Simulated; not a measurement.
# PC2: from a guess to a relaxed structure

The task: take a trial cell of PC2 to zero force and stress.

Program: an electronic-structure code. Level of theory: DFT PBE, scalar-relativistic, plane waves, PAW. These are calculated values, not measurements.

**1. The structure to begin with**

The structure is tetragonal, space group P4/nmm (No. 129). The conventional cell has a = 3.402 Å, b = 3.402 Å, c = 7.000 Å, α = 90.00°, β = 90.00°, γ = 90.00°. P (site symmetry 4mm) has 9 C at 2.49 to 2.57 Å as nearest neighbours. C (site symmetry 4mm) is surrounded by 5 P at 2.49 to 2.51 Å. C (site symmetry -4m2) is surrounded by 4 C at 2.41 Å and 4 P at 2.57 Å.

Structure file:

```xyz
6
Lattice="3.4016 0.0000 0.0000 0.0000 3.4016 0.0000 0.0000 0.0000 7.0004" Properties=species:S:1:pos:R:3 pbc="T T T"
P     0.0000    1.7008    5.0732
P     1.7008    0.0000    1.9271
C     0.0000    1.7008    2.5596
C     1.7008    0.0000    4.4408
C     0.0000    0.0000    0.0000
C     1.7008    1.7008    0.0000
```

A structure generator made this guess: species swapped into a database cell of LaSe2 (P4/nmm, No. 129), with P on the La sites and C on the Se sites. Its size is a rough estimate.

**2. The guess as it stands, on a coarse mesh**

The input, input.yaml:

```yaml
crystal:
  lattice:
    - [3.40161754, 0.0, 0.0]
    - [0.0, 3.40161754, 0.0]
    - [0.0, 0.0, 7.00036037]
  atoms:
    - { symbol: P, position: [0.0, 0.5, 0.72471064] }
    - { symbol: P, position: [0.5, 0.0, 0.27528936] }
    - { symbol: C, position: [0.0, 0.5, 0.36563769] }
    - { symbol: C, position: [0.5, 0.0, 0.63436231] }
    - { symbol: C, position: [0.0, 0.0, 0.0] }
    - { symbol: C, position: [0.5, 0.5, 0.0] }
basis:
  ecutwfc: 420
kpoints:
  mp_grid: { grid: [6, 6, 4] }
hamiltonian:
  xc: pbe
scf:
  occupations: { method: gaussian, width: 0.1 }
  lower_state_search: "off"
output:
  forces: true
  stress: true
  eigenvalues: true
```

The run is started by

```
> dft run input.yaml --threads 1 --pin off --max-ram 2560MiB --backend cpu --events-out ev --progress --plain --runs-dir out
```

Log, cut to the lines that bear on the results:

```text
Warning: RAYON_NUM_THREADS=1 ignored (pool sized by the plan → 1); use --threads N
[...]
Pseudopotentials: kind: paw
Pseudopotential: P, paw, valence charge 5, recommended cutoff 420 eV (normal), P.paw
Pseudopotential: C, paw, valence charge 4, recommended cutoff 420 eV (normal), C.paw
Functional definition: PBE
[...]
Crystal: 6 atoms, lattice volume = 81.001 Å³
Basis set: ecut = 420 eV, 1595 PW (Γ), exchange–correlation on 48×48×96 points (8 copies of the dense FFT grid, shifted against one another)
Bands: 19, of which v1, the nominal top of the filled ones, is band 13 counted from 1 (12 counted from 0)
Symmetry: 16 space group operations
Space group: P4/nmm (ITA 129), of the structure as read, at distance tolerance 4.3e-5 Å
[...]
  atom   1  P      0.00000000     0.00000000    -0.72250865
  atom   2  P      0.00000000     0.00000000     0.72250865
  atom   3  C      0.00000000     0.00000000     0.20405335
  atom   4  C      0.00000000     0.00000000    -0.20405335
  atom   5  C      0.00000000     0.00000000     0.00000000
  atom   6  C      0.00000000     0.00000000     0.00000000
[...]
--- Stress (GPa, compression-positive) ---
      -30.230116       0.000000       0.000000
        0.000000     -30.230116       0.000000
        0.000000       0.000000     -24.221497
  P = ⅓ Tr σ = -28.2272 GPa (-282.272 kbar)
--- Band table (eV; the first three rows and the last of 30) ---
  k-point 0: bands = ["-8.2655", "-6.0666", "-5.4727", "-0.3748", "0.2817", "1.4487", "2.6683", "2.6683", "3.0601", "3.8732", "4.6373", "4.6373", "4.7070", "4.7070", "6.7301", "7.1253", "9.2925", "9.2925", "10.2290"]
[...]
```

Wall time 2.6 s (1 thread of Arm Neoverse V2, shared host); peak memory 0.32 GiB.

The probe gives pressure -28.2 GPa, largest force 0.72 eV/Å, gap on this mesh none (metal). A cheap, loose relaxation comes first.

**3. Spin check on a coarse mesh**

The input, input.yaml:

```yaml
crystal:
  lattice:
    - [3.40161754, 0.0, 0.0]
    - [0.0, 3.40161754, 0.0]
    - [0.0, 0.0, 7.00036037]
  atoms:
    - { symbol: P, position: [0.0, 0.5, 0.72471064] }
    - { symbol: P, position: [0.5, 0.0, 0.27528936] }
    - { symbol: C, position: [0.0, 0.5, 0.36563769], spin: 1.0 }
    - { symbol: C, position: [0.5, 0.0, 0.63436231], spin: 1.0 }
    - { symbol: C, position: [0.0, 0.0, 0.0], spin: 1.0 }
    - { symbol: C, position: [0.5, 0.5, 0.0], spin: 1.0 }
basis:
  ecutwfc: 420
kpoints:
  mp_grid: { grid: [6, 6, 4] }
hamiltonian:
  xc: pbe
scf:
  occupations: { method: gaussian, width: 0.1 }
  lower_state_search: "off"
output:
  forces: true
  stress: true
  eigenvalues: true
  populations: true
magnetization:
  spin_polarized: true
```

The run is started by

```
> dft run input.yaml --threads 1 --pin off --max-ram 2560MiB --backend cpu --events-out ev --progress --plain --runs-dir out
```

Log, cut to the lines that bear on the results:

```text
[...]
SCF converged after 21 iterations
Magnetization: -0.0000 μB (13.0000 up, 13.0000 down)
Absolute magnetization: 0.0000 μB (∫|ρ↑−ρ↓|, with the PAW one-centre terms)
Spin contamination: 0.0000 ħ² per cell (⟨S²⟩ above its minimum at these occupations)
[...]
--- Löwdin populations: 6 sites ---
  site symbol       q [e]    m [muB]
     0      P      4.3623     0.0000
     1      P      4.3623     0.0000
     2      C      4.3439    -0.0000
     3      C      4.3439    -0.0000
     4      C      4.2009    -0.0000
     5      C      4.2009    -0.0000
  spilling = 0.007146 (of n_electrons = 26.000000)
```

It took 14 s on 1 thread of Arm Neoverse V2, shared host; peak memory 0.36 GiB.

Site by site:

```csv
atom,Löwdin electrons
P1,4.36
P2,4.36
C3,4.34
C4,4.34
C5,4.20
C6,4.20
```

The Löwdin counts miss 0.19 of the 26 electrons, which the atomic orbitals do not span, so they are no charges.

The same cell is solved with trial moments on C. The largest site moment that stays is 0.00 μB and the cell's total 0.00 μB. The workflow keeps spin only above 0.25 μB on a site, so the next run goes without spin.

(Continued in part 2 of 4.)
